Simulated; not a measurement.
**An interface of Al on Si**

This session takes Si and sets out to strain Al to the base's plane, then build the interface, and read its line-up and energy.

Computed with an electronic-structure code (DFT PBE, scalar-relativistic, plane waves, PAW, unless a step's input says otherwise).

2 further runs of the same task are left out: 2 set aside as unsound or not needed.

## (1) The structure to begin with

Symmetry: Fd-3m, No. 227, cubic system. The conventional cell has a = 5.470 Å, b = 5.470 Å, c = 5.470 Å, α = 90.00°, β = 90.00°, γ = 90.00°. Around Si (site symmetry -43m) lie 4 Si at 2.37 Å.

Structure file:

```xyz
2
Lattice="0.0000 2.7349 2.7349 2.7349 0.0000 2.7349 2.7349 2.7349 0.0000" Properties=species:S:1:pos:R:3 pbc="T T T"
Si    2.7349    2.7349    2.7349
Si    4.1023    4.1023    4.1023
```

This cell was relaxed beforehand with the same method: volume 20.46 Å³/atom, gap on the mesh 0.62 eV.

The bulk reference comes from a run made before at the same settings: -635.8098 eV/atom.

## (2) The film's bulk on the base's lattice

The (110) plane of Al is fitted to the (110) plane of Si, a strain of -4.3 % along x and -4.3 % along y; the third vector and the atoms relax.

input.yaml

```yaml
crystal:
  lattice:
    - [3.8677060746, 0.0, 0.0]
    - [0.0, 5.469762386, 0.0]
    - [-1.9338530373, 1.3674405965, 1.5055563]
  atoms:
    - { symbol: Al, position: [0.0, 0.5, 0.0] }
    - { symbol: Al, position: [0.0, 0.0, 0.0] }
basis:
  ecutwfc: 420
kpoints:
  mp_grid: { grid: [9, 7, 22] }
hamiltonian:
  xc: pbe
scf:
  occupations: { method: gaussian, width: 0.1 }
output:
  forces: true
  stress: true
  eigenvalues: true
relax:
  adjacent_minimum: "off"
  f_tol: 0.01
  max_steps: 50
  cell: { fix: [a, b, gamma], stress_tol: 0.1 }
```

The run is started by

```sh
$ dft run input.yaml --threads 4 --pin off --max-ram 10240MiB --backend cpu --events-out ev --progress --plain --runs-dir out
```

The program printed, shortened:

```text
Warning: crystal.symmetry: narrowed to the stabiliser of the k-point mesh — unitary ops 8 → 4; excluded 4 operations that carry a point of the 9×7×22 mesh (shift [0, 0, 0]) off the mesh (the run samples exactly the mesh kpoints.mp_grid names, as under crystal.symmetry.detect: false, and [...]
Warning: RAYON_NUM_THREADS=4 ignored (pool sized by the plan → 4); use --threads N
[...]
Pseudopotentials: kind: paw
Pseudopotential: Al, paw, valence charge 3, recommended cutoff 420 eV (normal), Al.paw
Functional definition: PBE
[...]
Crystal: 2 atoms, lattice volume = 31.851 Å³
Basis set: ecut = 420 eV, 619 PW (Γ), exchange–correlation on 54×80×40 points (8 copies of the dense FFT grid, shifted against one another)
Bands: 7, of which v1, the nominal top of the filled ones, is band 3 counted from 1 (2 counted from 0)
Symmetry: 4 space group operations
k-points: 694 of 1386
[...]
  atom   2  Al    -0.00000000    -0.00000000     0.00000000
[...]
--- Stress (GPa, compression-positive) ---
        5.790340      -0.116000      -0.074087
       -0.116000       6.426043      -0.022563
       -0.074087      -0.022563       0.030733
  P = ⅓ Tr σ = 4.0824 GPa (40.824 kbar)
--- Band table (eV; the first three rows and the last of 694) ---
  k-point 0: bands = ["-3.0468", "5.1610", "6.5141", "13.7935", "14.2970", "14.6172", "18.0615"]
[...]
--- Relaxed structure (2 steps of the walk, 2 accepted, 1 SCFs on fresh bases) ---
  F+E_penalty+E_count = -1074.96326250 eV   max|allowed force component| = 3.944e-31 eV/Å   (the final SCF, on the basis selected at the relaxed cell)
  cell:  # Å, volume = 31.7365 Å³
    - [3.8677048712696047, 3.480530224220984e-6, -0.003050941329371432]
    - [4.9222130473678694e-6, 5.469748148919851, 0.0124798503219231]
    - [-1.935038824784478, 1.3708703853561344, 1.5048189126215479]
  atoms:
    - { symbol: Al, position: [0.0, 0.5000000000000001, 0.0] }
    - { symbol: Al, position: [0.0, 0.0, 0.0] }
```

Run time: 5.6 s. Hardware: 4 threads of Intel Xeon 6975P-C (Granite Rapids), shared host; peak memory 0.56 GiB.

The steps of the relaxation:

```csv
step,energy from step 1 (eV/cell),largest force component (eV/Å),pressure (GPa),volume (Å³)
1,0.0000,0.0000,3.79,31.85
2,-0.0003,0.0000,4.08,31.74
3,-0.0003,0.0000,4.08,31.74
```

Step 1 is the start. Step 3 repeats the geometry before it on a plane-wave basis chosen anew for that cell, so its energy need not be comparable with the rows above.

|  | before | after | change |
| --- | --- | --- | --- |
| a (Å) | 3.868 | 3.868 | 0.0 % |
| b (Å) | 5.470 | 5.470 | 0.0 % |
| c (Å) | 2.806 | 2.809 | +0.1 % |
| α (°) | 60.84 | 60.70 | -0.2 % |
| β (°) | 133.56 | 133.58 | 0.0 % |
| volume (Å³/atom) | 15.93 | 15.87 | -0.4 % |
| shortest distance (Å) | 2.735 | 2.735 | 0.0 % |
| space group (0.01 Å) | Immm | C2/m | changed |

The pressure that remains comes from the held plane.

## (3) Single point of the strained film

input.yaml

```yaml
crystal:
  lattice:
    - [3.8677048713, 3.4805e-06, -0.0030509413]
    - [4.9222e-06, 5.4697481489, 0.0124798503]
    - [-1.9350388248, 1.3708703854, 1.5048189126]
  atoms:
    - { symbol: Al, position: [0.0, 0.5, 0.0] }
    - { symbol: Al, position: [0.0, 0.0, 0.0] }
basis:
  ecutwfc: 420
kpoints:
  mp_grid: { grid: [9, 7, 22] }
hamiltonian:
  xc: pbe
scf:
  occupations: { method: gaussian, width: 0.1 }
output:
  forces: true
  stress: true
  eigenvalues: true
```

The run is started by

```sh
$ dft run input.yaml --threads 4 --pin off --max-ram 10240MiB --backend cpu --events-out ev --progress --plain --runs-dir out
```

The program printed, shortened:

```text
Warning: RAYON_NUM_THREADS=4 ignored (pool sized by the plan → 4); use --threads N
[...]
[... 3 set-up lines as earlier in the session ...]
[...]
Crystal: 2 atoms, lattice volume = 31.737 Å³
Basis set: ecut = 420 eV, 615 PW (Γ), exchange–correlation on 54×80×40 points (8 copies of the dense FFT grid, shifted against one another)
[...]
--- Forces (eV/Å), atoms counted from 1 ---
  atom   1  Al     0.00000000     0.00000000    -0.00000000
  atom   2  Al     0.00000000     0.00000000     0.00000000
[...]
--- Stress (GPa, compression-positive) ---
        5.790348      -0.116000      -0.074103
       -0.116000       6.426046      -0.022563
       -0.074103      -0.022563       0.030742
  P = ⅓ Tr σ = 4.0824 GPa (40.824 kbar)
--- Band table (eV; the first three rows and the last of 694) ---
  k-point 0: bands = ["-3.0468", "5.1610", "6.5141", "13.7935", "14.2970", "14.6172", "18.0615"]
[...]
```

It took 1.8 s on 4 threads of Intel Xeon 6975P-C (Granite Rapids), shared host; peak memory 0.51 GiB.

## (4) Building the stack

10 atoms of Al (110) lie on 8 atoms of Si (110), with vacuum above and below. The planes that meet are Si and Al. The film is shifted by (0, 0) of the plane's vectors.

The stack as built. Layers, bottom to top:

```
plane  atoms per cell  height over the lowest (Å)
    1             Si2                        0.00
    2             Si2                        1.93
    3             Si2                        3.87
    4             Si2                        5.80
    5             Al2                        8.17
    6             Al2                        9.67
    7             Al2                       11.17
    8             Al2                       12.67
    9             Al2                       14.17
```

(Continued in part 2 of 3.)
